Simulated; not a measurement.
**C₈H₁₀O₂S: single points with varied inputs**

Aim: run C₈H₁₀O₂S under a spread of inputs, and see what each costs and gives.

Computed with an electronic-structure code, Gaussian basis. Level: the settings change from run to run.

## Step 1: The molecule

The geometry comes from an earlier relaxation with PBE0-D4 in a triple-zeta def2 set; it is a stationary point, not always the lowest conformer.

SMILES `CS(=O)(=O)Cc1ccccc1`, 21 atoms, charge 0, spin multiplicity 1.

Atoms are counted from 1 here; the program's logs count them from 0.

Bond lengths: C1–S2 1.769 Å, C1–H12 1.089 Å, C1–H13 1.090 Å, C1–H14 1.089 Å, S2–O3 1.438 Å, S2–O4 1.438 Å, S2–C5 1.795 Å, C5–C6 1.493 Å, C5–H15 1.091 Å, C5–H16 1.094 Å, C6–C7 1.391 Å, C6–C11 1.392 Å, C7–C8 1.386 Å, C7–H17 1.085 Å, C8–C9 1.386 Å, C8–H18 1.084 Å, C9–C10 1.388 Å, C9–H19 1.084 Å and more. Angles: S2–C1–H12 109.5°, S2–C1–H13 105.4°, S2–C1–H14 109.5°, H12–C1–H13 110.5°, H12–C1–H14 111.6°, H13–C1–H14 110.2°, C1–S2–O3 107.9°, C1–S2–O4 108.4°, C1–S2–C5 104.2°, O3–S2–O4 119.9°, O3–S2–C5 108.2°, O4–S2–C5 107.1°, S2–C5–C6 114.1°, S2–C5–H15 106.2°, S2–C5–H16 102.2°, C6–C5–H15 112.4°, C6–C5–H16 112.8°, H15–C5–H16 108.3° and more.

## Step 2: wPBEh/def2-SVP

This run has atoms shaken by 0.15 Å.

Contents of in.yaml:

```yaml
crystal:
  periodic: [false, false, false]
  atoms:
    - {symbol: C, position_ang: [0.659433, -2.162592, -1.480906]}
    - {symbol: S, position_ang: [0.602606, -0.484839, -2.221881]}
    - {symbol: O, position_ang: [1.849419, 0.548715, -2.318801]}
    - {symbol: O, position_ang: [-0.015359, -0.529995, -3.570853]}
    - {symbol: C, position_ang: [-0.568794, 0.613205, -1.183526]}
    - {symbol: C, position_ang: [-0.341126, 0.626162, -0.053350]}
    - {symbol: C, position_ang: [-1.078737, -0.111669, 0.803306]}
    - {symbol: C, position_ang: [-1.066761, -0.079158, 2.074759]}
    - {symbol: C, position_ang: [0.062198, 0.606097, 2.778260]}
    - {symbol: C, position_ang: [0.721339, 1.408264, 1.996356]}
    - {symbol: C, position_ang: [0.824886, 1.674186, 0.404907]}
    - {symbol: H, position_ang: [1.017129, -1.884361, -0.397187]}
    - {symbol: H, position_ang: [1.602181, -2.393615, -1.937582]}
    - {symbol: H, position_ang: [-0.553962, -2.262681, -1.701038]}
    - {symbol: H, position_ang: [-1.727784, -0.274158, -1.668033]}
    - {symbol: H, position_ang: [-0.722778, 1.515628, -1.900800]}
    - {symbol: H, position_ang: [-2.015435, -0.779008, 0.593331]}
    - {symbol: H, position_ang: [-1.772044, -0.433283, 3.150256]}
    - {symbol: H, position_ang: [0.086696, 1.073701, 3.956535]}
    - {symbol: H, position_ang: [1.625938, 2.291381, 2.349567]}
    - {symbol: H, position_ang: [1.085162, 2.113869, 0.006525]}
basis:
  gaussian: {orbitals: def2-SVP}
hamiltonian: {xc: {name: wPBEh}}
```

On the command line:

```
$ dft run in.yaml --threads 4 --pin off --events-out ev --progress --plain --max-ram 66560MiB --backend cpu
```

The log of the run:

```text
Functional definition: wPBEh
  name "wPBEh"
  cite "Heyd, Scuseria & Ernzerhof, J. Chem. Phys. 118, 8207 (2003) doi:10.1063/1.1564060"
  cite "Krukau, Vydrov, Izmaylov & Scuseria, J. Chem. Phys. 125, 224106 (2006) doi:10.1063/1.2404663"
  cite "Heyd & Scuseria, J. Chem. Phys. 120, 7274 (2004) doi:10.1063/1.1668634"
  cite "Ernzerhof & Perdew, J. Chem. Phys. 109, 3313 (1998) doi:10.1063/1.476928"
  cite "Perdew, Burke & Ernzerhof, Phys. Rev. Lett. 77, 3865 (1996) doi:10.1103/PhysRevLett.77.3865"
  parent pbe
  parameter a = 0.25
  parameter omega = 0.11/bohr
  exchange = wpbe_x - a*pbe_x_sr(omega) + a*exact_x_sr(omega)
  correlation = pbe_c
2338 factors; their error is unknown
157 factors; integrals over basis functions are off by at most 2.6e-7 eV
mean field evaluation 1: about -23309.5463 eV, gradient 1.0e2 eV
mean field evaluation 2: about -23218.3216 eV, gradient 2.2e2 eV
mean field evaluation 4: about -23331.9894 eV, gradient 3.6e1 eV
mean field evaluation 8: about -23334.6216 eV, gradient 7.8e-1 eV
mean field evaluation 16: about -23334.6640 eV, gradient 4.5e-3 eV
mean field -23334.66404097 eV, -857.5330867022 hartree, gradient 3.1e-5 eV, S^2 0.000000; 0 other end points of the search recorded, 0 dependent functions left out
reference -23334.66408324 eV, -857.5330882557 hartree; 45, 45 occupied and 163, 163 virtual orbitals, 2338 factors
Total energy: -23334.66408324 eV, -857.5330882557 hartree
```

It took 5.5 s on 4 threads of AMD EPYC 7R13, shared host; peak memory 0.75 GiB.

## Step 3: r2SCAN0/cc-pVTZ

Options: atoms shaken by 0.15 Å, D4 dispersion.

Contents of in.yaml:

```yaml
crystal:
  periodic: [false, false, false]
  atoms:
    - {symbol: C, position_ang: [0.624075, -2.053021, -1.348484]}
    - {symbol: S, position_ang: [0.789023, -0.381126, -2.067578]}
    - {symbol: O, position_ang: [1.739640, 0.269827, -1.895327]}
    - {symbol: O, position_ang: [-0.140663, -0.823430, -3.620543]}
    - {symbol: C, position_ang: [-0.528985, 0.144246, -1.520551]}
    - {symbol: C, position_ang: [-0.369050, 0.466391, 0.029577]}
    - {symbol: C, position_ang: [-1.274990, -0.388695, 1.031277]}
    - {symbol: C, position_ang: [-1.243305, 0.141298, 2.155094]}
    - {symbol: C, position_ang: [0.203572, 0.821693, 2.850378]}
    - {symbol: C, position_ang: [0.779837, 1.456387, 1.756627]}
    - {symbol: C, position_ang: [0.703393, 1.737488, 0.820812]}
    - {symbol: H, position_ang: [0.701776, -1.807662, -0.555588]}
    - {symbol: H, position_ang: [1.357621, -2.507666, -2.083288]}
    - {symbol: H, position_ang: [-0.250948, -2.294346, -1.540187]}
    - {symbol: H, position_ang: [-1.417678, -0.402300, -1.548226]}
    - {symbol: H, position_ang: [-0.823503, 1.263127, -1.771045]}
    - {symbol: H, position_ang: [-1.913420, -0.603654, 0.592006]}
    - {symbol: H, position_ang: [-1.627925, -0.790277, 2.836089]}
    - {symbol: H, position_ang: [-0.061021, 0.881146, 4.072437]}
    - {symbol: H, position_ang: [1.602821, 2.177883, 2.363332]}
    - {symbol: H, position_ang: [1.143106, 2.175766, -0.142189]}
basis:
  gaussian: {orbitals: cc-pVTZ}
hamiltonian: {xc: {name: r2SCAN0}, dispersion: d4}
output: {forces: true}
```

On the command line:

```
$ dft run in.yaml --threads 4 --pin off --events-out ev --progress --plain --max-ram 66560MiB --backend cuda --devices 0, --max-vram 37GiB
```

The log of the run:

```text
Functional definition: r2SCAN0
  name "r2SCAN0"
  cite "Bursch, Neugebauer, Ehlert & Grimme, J. Chem. Phys. 156, 134105 (2022) doi:10.1063/5.0086040"
  cite "Furness, Kaplan, Ning, Perdew & Sun, J. Phys. Chem. Lett. 11, 8208 (2020) doi:10.1021/acs.jpclett.0c02405"
  cite "Furness, Kaplan, Ning, Perdew & Sun, J. Phys. Chem. Lett. 11, 9248 (2020) doi:10.1021/acs.jpclett.0c03077"
  parent r2scan
  parameter a = 0.25
  parameter k0 = 0.174
  parameter k1 = 0.065
  parameter a1 = 4.9479
  exchange = (1 - a)*r2scan_x(k0 = k0, k1 = k1, a1 = a1) + a*exact_x
  correlation = r2scan_c
2602 factors; their error is unknown
mean field evaluation 1: about -23324.4312 eV, gradient 1.2e2 eV
mean field evaluation 2: about -23267.9057 eV, gradient 1.9e2 eV
mean field evaluation 4: about -23349.3765 eV, gradient 2.5e1 eV
mean field evaluation 8: about -23351.0273 eV, gradient 5.2e-1 eV
mean field evaluation 16: about -23351.0297 eV, gradient 3.7e-3 eV
mean field -23351.02966475 eV, -858.1345122834 hartree, gradient 6.5e-5 eV, S^2 0.000000; 0 other end points of the search recorded, 0 dependent functions left out
the calculation of the forces begins
reference -23351.02967626 eV, -858.1345127060 hartree; 45, 45 occupied and 429, 429 virtual orbitals, 2602 factors
Total energy: -23351.25429233 eV, -858.1427671945 hartree
Atom 0 at     0.624075    -2.053021    -1.348484 Å, force     7.248141    -1.141103   -17.706653 eV/Å
Atom 1 at     0.789023    -0.381126    -2.067578 Å, force   -37.690881   -32.060463   -17.042868 eV/Å
Atom 2 at     1.739640     0.269827    -1.895327 Å, force    39.092642    25.776477     6.637845 eV/Å
Atom 3 at    -0.140663    -0.823430    -3.620543 Å, force     4.629950     1.700241     4.394065 eV/Å
Atom 4 at    -0.528985     0.144246    -1.520551 Å, force    -7.942895     8.987588     7.449200 eV/Å
Atom 5 at    -0.369050     0.466391     0.029577 Å, force    -1.298491    -0.362304     2.514081 eV/Å
Atom 6 at    -1.274990    -0.388695     1.031277 Å, force    20.890663    10.304277    -0.521241 eV/Å
Atom 7 at    -1.243305     0.141298     2.155094 Å, force     4.966387    -1.190497    13.400895 eV/Å
Atom 8 at     0.203572     0.821693     2.850378 Å, force    -8.554733    -3.623316     0.050832 eV/Å
Atom 9 at     0.779837     1.456387     1.756627 Å, force     8.650391   -10.434107    59.653244 eV/Å
Atom 10 at     0.703393     1.737488     0.820812 Å, force    -6.855823    10.442526   -61.102774 eV/Å
Atom 11 at     0.701776    -1.807662    -0.555588 Å, force     3.253311     3.563176    18.472491 eV/Å
Atom 12 at     1.357621    -2.507666    -2.083288 Å, force    -0.628234    -0.465353     2.109561 eV/Å
Atom 13 at    -0.250948    -2.294346    -1.540187 Å, force    -7.765304    -2.343193    -2.253001 eV/Å
Atom 14 at    -1.417678    -0.402300    -1.548226 Å, force    -0.709873    -1.118976    -0.828285 eV/Å
Atom 15 at    -0.823503     1.263127    -1.771045 Å, force     0.880786    -2.263427    -0.620305 eV/Å
Atom 16 at    -1.913420    -0.603654     0.592006 Å, force   -18.485399    -8.375231   -11.964303 eV/Å
Atom 17 at    -1.627925    -0.790277     2.836089 Å, force    -0.318543     3.123474    -0.103975 eV/Å
Atom 18 at    -0.061021     0.881146     4.072437 Å, force     1.904372     0.527207    -4.035276 eV/Å
Atom 19 at     1.602821     2.177883     2.363332 Å, force    -0.861732    -0.994991    -1.121787 eV/Å
Atom 20 at     1.143106     2.175766    -0.142189 Å, force    -0.404734    -0.052006     2.618252 eV/Å
Dipole moment:     0.052750     0.087250     0.907325 e Å
```

Run time: 8.5 s. Hardware: 1 × H100 (card shared with other runs) with 4 threads of AMD EPYC 7R13, shared host; peak host memory 1.1 GiB.

Largest force 62.367 eV/Å, dipole 4.39 D.

## Step 4: wB97/STO-3G

Set apart from the defaults: atoms shaken by 0.03 Å, a point charge of -1.00 e beside it.

Contents of in.yaml:

```yaml
crystal:
  periodic: [false, false, false]
  atoms:
    - {symbol: C, position_ang: [0.659133, -1.968961, -1.407413]}
    - {symbol: S, position_ang: [0.652517, -0.447016, -2.260451]}
    - {symbol: O, position_ang: [1.850470, 0.261865, -2.032169]}
    - {symbol: O, position_ang: [0.126273, -0.703785, -3.598000]}
    - {symbol: C, position_ang: [-0.661932, 0.458604, -1.406657]}
    - {symbol: C, position_ang: [-0.483355, 0.631733, 0.062726]}
    - {symbol: C, position_ang: [-1.280155, -0.132574, 0.977357]}
    - {symbol: C, position_ang: [-1.078802, -0.010641, 2.316760]}
    - {symbol: C, position_ang: [-0.071133, 0.808697, 2.772498]}
    - {symbol: C, position_ang: [0.718356, 1.554992, 1.948574]}
    - {symbol: C, position_ang: [0.589085, 1.442810, 0.560599]}
    - {symbol: H, position_ang: [0.971335, -1.776796, -0.318642]}
    - {symbol: H, position_ang: [1.504471, -2.595615, -1.932094]}
    - {symbol: H, position_ang: [-0.269831, -2.519229, -1.448158]}
    - {symbol: H, position_ang: [-1.587509, -0.011832, -1.673381]}
    - {symbol: H, position_ang: [-0.700629, 1.480485, -1.954257]}
    - {symbol: H, position_ang: [-2.061444, -0.718406, 0.566180]}
    - {symbol: H, position_ang: [-1.739263, -0.541288, 2.960895]}
    - {symbol: H, position_ang: [0.099553, 0.902489, 3.838345]}
    - {symbol: H, position_ang: [1.523635, 2.178856, 2.295955]}
    - {symbol: H, position_ang: [1.165526, 1.946370, -0.141870]}
basis:
  gaussian: {orbitals: STO-3G, point_charges: [{charge: -1.00, position_ang: [6.372, -0.340, -0.366]}]}
hamiltonian: {xc: {name: wB97}}
output: {forces: true}
```

On the command line:

```
$ dft run in.yaml --threads 4 --pin off --events-out ev --progress --plain --max-ram 66560MiB --backend cpu
```

The log of the run:

```text
Functional definition: wB97
  name "wB97"
  cite "Chai & Head-Gordon, J. Chem. Phys. 128, 084106 (2008) doi:10.1063/1.2834918"
  cite "Becke, J. Chem. Phys. 107, 8554 (1997) doi:10.1063/1.475007"
  parameter omega = 0.4/bohr
  parameter cx1 = 1.13116
  parameter cx2 = -2.74915
  parameter cx3 = 12.0900
  parameter cx4 = -5.71642
  parameter css1 = -2.55352
  parameter css2 = 11.8926
  parameter css3 = -26.9452
  parameter css4 = 17.0927
  parameter cos1 = 3.99051
  parameter cos2 = -17.0066
  parameter cos3 = 1.07292
  parameter cos4 = 8.88211
  # The coefficients of nought are those of the uniform gas.
  exchange = spin_sum(e_x_unif_sr(omega)*poly(b97_u_x, 1, cx1, cx2, cx3, cx4)) + exact_x_lr(omega)
  correlation = spin_sum(e_c_pw_same_spin*poly(b97_u_same, 1, css1, css2, css3, css4))
      + integral(e_c_pw_opposite_spin*poly(b97_u_opposite, 1, cos1, cos2, cos3, cos4))
965 factors; integrals over basis functions are off by at most 4.4e-5 eV
427 factors; integrals over basis functions are off by at most 2.2e-6 eV
mean field evaluation 1: about -23088.1823 eV, gradient 5.2e1 eV
mean field evaluation 2: about -23088.5430 eV, gradient 6.0e1 eV
mean field evaluation 4: about -23098.1871 eV, gradient 2.1e0 eV
mean field evaluation 8: about -23097.9417 eV, gradient 8.7e-2 eV
mean field evaluation 16: about -23097.9418 eV, gradient 4.4e-5 eV
mean field -23097.94176325 eV, -848.8337034520 hartree, gradient 4.2e-5 eV, S^2 0.000000; 0 other end points of the search recorded, 0 dependent functions left out
the calculation of the forces begins
reference -23097.94175499 eV, -848.8337031486 hartree; 45, 45 occupied and 24, 24 virtual orbitals, 965 factors
Total energy: -23097.94175499 eV, -848.8337031486 hartree
Atom 0 at     0.659133    -1.968961    -1.407413 Å, force     3.513459    -4.532735     3.109903 eV/Å
Atom 1 at     0.652517    -0.447016    -2.260451 Å, force    -5.679998    -2.410723     1.315112 eV/Å
Atom 2 at     1.850470     0.261865    -2.032169 Å, force    11.221635     6.461254     2.132728 eV/Å
Atom 3 at     0.126273    -0.703785    -3.598000 Å, force    -3.045471    -1.534056    -8.030720 eV/Å
Atom 4 at    -0.661932     0.458604    -1.406657 Å, force    -2.296795     4.138156    -0.018860 eV/Å
Atom 5 at    -0.483355     0.631733     0.062726 Å, force     0.919658    -0.283145     1.478122 eV/Å
Atom 6 at    -1.280155    -0.132574     0.977357 Å, force     1.458647     1.925531    -2.285343 eV/Å
Atom 7 at    -1.078802    -0.010641     2.316760 Å, force    -0.179072    -0.205418    -0.090541 eV/Å
Atom 8 at    -0.071133     0.808697     2.772498 Å, force     0.076281     0.333740     2.254316 eV/Å
Atom 9 at     0.718356     1.554992     1.948574 Å, force     1.201252     0.258026    -2.091450 eV/Å
Atom 10 at     0.589085     1.442810     0.560599 Å, force    -3.842860    -2.324669     1.030250 eV/Å
Atom 11 at     0.971335    -1.776796    -0.318642 Å, force    -0.550611    -0.534429    -1.821706 eV/Å
Atom 12 at     1.504471    -2.595615    -1.932094 Å, force    -2.036055     1.269829     1.462717 eV/Å
Atom 13 at    -0.269831    -2.519229    -1.448158 Å, force    -0.637139    -0.152579    -0.091079 eV/Å
Atom 14 at    -1.587509    -0.011832    -1.673381 Å, force    -1.014005    -0.731946     0.016217 eV/Å
Atom 15 at    -0.700629     1.480485    -1.954257 Å, force     0.347876    -1.842332     1.128408 eV/Å
Atom 16 at    -2.061444    -0.718406     0.566180 Å, force    -1.224127    -1.057897    -0.473184 eV/Å
Atom 17 at    -1.739263    -0.541288     2.960895 Å, force    -0.562306    -0.676511     1.215715 eV/Å
Atom 18 at     0.099553     0.902489     3.838345 Å, force    -0.044514    -0.031389     0.588508 eV/Å
Atom 19 at     1.523635     2.178856     2.295955 Å, force     0.501552     0.466490     0.749652 eV/Å
Atom 20 at     1.165526     1.946370    -0.141870 Å, force     1.847796     1.495892    -1.613032 eV/Å
Dipole moment:    -0.084509    -0.208932     0.447489 e Å
```

Wall time 4.2 s (4 threads of AMD EPYC 7R13, shared host); peak memory 0.26 GiB.

Largest force 13.123 eV/Å, dipole 2.41 D.

## Step 5: B2GP-PLYP/cc-pVTZ-DK

This run has relativity set to none, the search for lower states set to light.

Contents of in.yaml:

```yaml
crystal:
  periodic: [false, false, false]
  atoms:
    - {symbol: C, position_ang: [0.700957, -1.983558, -1.404076]}
    - {symbol: S, position_ang: [0.614502, -0.441189, -2.265396]}
    - {symbol: O, position_ang: [1.855846, 0.253593, -2.054496]}
    - {symbol: O, position_ang: [0.153155, -0.692707, -3.603523]}
    - {symbol: C, position_ang: [-0.685658, 0.463618, -1.421408]}
    - {symbol: C, position_ang: [-0.477617, 0.600398, 0.051111]}
    - {symbol: C, position_ang: [-1.270924, -0.121704, 0.936908]}
    - {symbol: C, position_ang: [-1.072780, -0.022147, 2.305377]}
    - {symbol: C, position_ang: [-0.074062, 0.801164, 2.801765]}
    - {symbol: C, position_ang: [0.721045, 1.525160, 1.924365]}
    - {symbol: C, position_ang: [0.521674, 1.427309, 0.557423]}
    - {symbol: H, position_ang: [0.961941, -1.803384, -0.362738]}
    - {symbol: H, position_ang: [1.488218, -2.549636, -1.902623]}
    - {symbol: H, position_ang: [-0.251227, -2.504598, -1.494189]}
    - {symbol: H, position_ang: [-1.618941, -0.046173, -1.664355]}
    - {symbol: H, position_ang: [-0.674026, 1.425351, -1.942013]}
    - {symbol: H, position_ang: [-2.056046, -0.764044, 0.550714]}
    - {symbol: H, position_ang: [-1.701363, -0.587053, 2.984029]}
    - {symbol: H, position_ang: [0.083647, 0.880923, 3.871077]}
    - {symbol: H, position_ang: [1.502792, 2.170888, 2.307240]}
    - {symbol: H, position_ang: [1.154566, 1.978388, -0.127892]}
basis:
  gaussian: {orbitals: cc-pVTZ-DK}
hamiltonian: {xc: {name: B2GP-PLYP}, pseudopotentials: {relativity: none}}
scf: {lower_state_search: light}
output: {forces: true}
```

On the command line:

```
$ dft run in.yaml --threads 4 --pin off --events-out ev --progress --plain --max-ram 66560MiB --backend cuda --devices 0, --max-vram 37GiB
```

The log of the run (excerpt; [...] marks lines left out):

```text
Functional definition: B2GP-PLYP
  name "B2GP-PLYP"
  cite "Karton, Tarnopolsky, Lamère, Schatz & Martin, J. Phys. Chem. A 112, 12868 (2008) doi:10.1021/jp801805p"
  cite "Becke, Phys. Rev. A 38, 3098 (1988) doi:10.1103/PhysRevA.38.3098"
  cite "Lee, Yang & Parr, Phys. Rev. B 37, 785 (1988) doi:10.1103/PhysRevB.37.785"
[...]
2741 factors; integrals over basis functions are off by at most 1.0e-3 eV
[...]
mean field -23345.41333138 eV, -857.9281158387 hartree, gradient 3.7e-6 eV, S^2 0.000000; 0 other end points of the search recorded, 0 dependent functions left out
15 core orbitals not correlated: weight in the atoms' cores, before any rotation towards them, 1.000 or more for the frozen orbitals, at most 0.000 for the correlated occupied ones
reference -23345.41347953 eV, -857.9281212830 hartree; 30, 30 occupied and 429, 429 virtual orbitals, 2741 factors
second order -61.35387709 eV of doubles, -0.00000000 eV of singles
[...]
WARN: the results are in doubt because the basis set is contracted for relativity, which is off
[...]
Atom 12 at     1.488218    -2.549636    -1.902623 Å, force    -0.114723     0.079231     0.072304 eV/Å
Atom 13 at    -0.251227    -2.504598    -1.494189 Å, force     0.136632     0.071507     0.013535 eV/Å
Atom 14 at    -1.618941    -0.046173    -1.664355 Å, force     0.123091     0.067740     0.034862 eV/Å
Atom 15 at    -0.674026     1.425351    -1.942013 Å, force    -0.002738    -0.131809     0.075849 eV/Å
Atom 16 at    -2.056046    -0.764044     0.550714 Å, force     0.111980     0.098427     0.060590 eV/Å
Atom 17 at    -1.701363    -0.587053     2.984029 Å, force     0.097352     0.088326    -0.103559 eV/Å
Atom 18 at     0.083647     0.880923     3.871077 Å, force    -0.026226    -0.010451    -0.166749 eV/Å
Atom 19 at     1.502792     2.170888     2.307240 Å, force    -0.122172    -0.099708    -0.057452 eV/Å
Atom 20 at     1.154566     1.978388    -0.127892 Å, force    -0.097133    -0.080022     0.107213 eV/Å
Dipole moment:    -0.429959    -0.238827     0.820462 e Å
In doubt: the basis set is contracted for relativity, which is off
```

It took 17 s on 1 × H100 (card shared with other runs) with 4 threads of AMD EPYC 7R13, shared host; peak host memory 3.3 GiB.

Largest force 0.951 eV/Å, dipole 4.59 D. The log holds a warning on this run.

## Step 6: PBEsol/6-31++G**

Set apart from the defaults: charge +1, multiplicity 2, coordinates scaled by 1.25, a grid of angular degree 23, D3(BJ) dispersion.

Contents of in.yaml:

```yaml
crystal:
  periodic: [false, false, false]
  atoms:
    - {symbol: C, position_ang: [0.876196, -2.479447, -1.755095]}
    - {symbol: S, position_ang: [0.768127, -0.551486, -2.831744]}
    - {symbol: O, position_ang: [2.319808, 0.316991, -2.568120]}
    - {symbol: O, position_ang: [0.191444, -0.865884, -4.504404]}
    - {symbol: C, position_ang: [-0.857072, 0.579523, -1.776760]}
    - {symbol: C, position_ang: [-0.597021, 0.750498, 0.063888]}
    - {symbol: C, position_ang: [-1.588655, -0.152130, 1.171135]}
    - {symbol: C, position_ang: [-1.340975, -0.027684, 2.881722]}
    - {symbol: C, position_ang: [-0.092578, 1.001455, 3.502206]}
    - {symbol: C, position_ang: [0.901306, 1.906450, 2.405457]}
    - {symbol: C, position_ang: [0.652093, 1.784136, 0.696779]}
    - {symbol: H, position_ang: [1.202427, -2.254230, -0.453422]}
    - {symbol: H, position_ang: [1.860272, -3.187046, -2.378279]}
    - {symbol: H, position_ang: [-0.314034, -3.130747, -1.867736]}
    - {symbol: H, position_ang: [-2.023676, -0.057716, -2.080444]}
    - {symbol: H, position_ang: [-0.842533, 1.781688, -2.427516]}
    - {symbol: H, position_ang: [-2.570058, -0.955055, 0.688393]}
    - {symbol: H, position_ang: [-2.126704, -0.733816, 3.730036]}
    - {symbol: H, position_ang: [0.104559, 1.101153, 4.838846]}
    - {symbol: H, position_ang: [1.878489, 2.713610, 2.884050]}
    - {symbol: H, position_ang: [1.443208, 2.472985, -0.159865]}
basis:
  gaussian: {orbitals: "6-31++G**", final_grid: {core_spheres: 8, valence_spheres: 7, degree: 23}}
total_charge: 1
magnetization: {spin_polarized: true, initial_magnetization: 1}
hamiltonian: {xc: {name: PBEsol}, dispersion: d3bj}
```

On the command line:

```
$ dft run in.yaml --threads 4 --pin off --events-out ev --progress --plain --max-ram 66560MiB --backend cpu
```

The log of the run (excerpt; [...] marks lines left out):

```text
Functional definition: PBEsol
  name "PBEsol"
  cite "Perdew et al., Phys. Rev. Lett. 100, 136406 (2008) doi:10.1103/PhysRevLett.100.136406"
  cite "Perdew, Burke & Ernzerhof, Phys. Rev. Lett. 77, 3865 (1996) doi:10.1103/PhysRevLett.77.3865"
  parent pbesol
[...]
2699 factors; their error is unknown
[...]
mean field -23270.84102772 eV, -855.1876342262 hartree, gradient 2.7e-6 eV, S^2 0.763902; 10 other end points of the search recorded, 0 dependent functions left out
reference -23270.84117382 eV, -855.1876395951 hartree; 45, 44 occupied and 228, 229 virtual orbitals, 2699 factors
Total energy: -23271.10149614 eV, -855.1972062640 hartree
```

Run time: 49 s. Hardware: 4 threads of AMD EPYC 7R13, shared host; peak memory 1.4 GiB.

⟨S²⟩ 0.764.

(Part 1 of 2 ends here.)
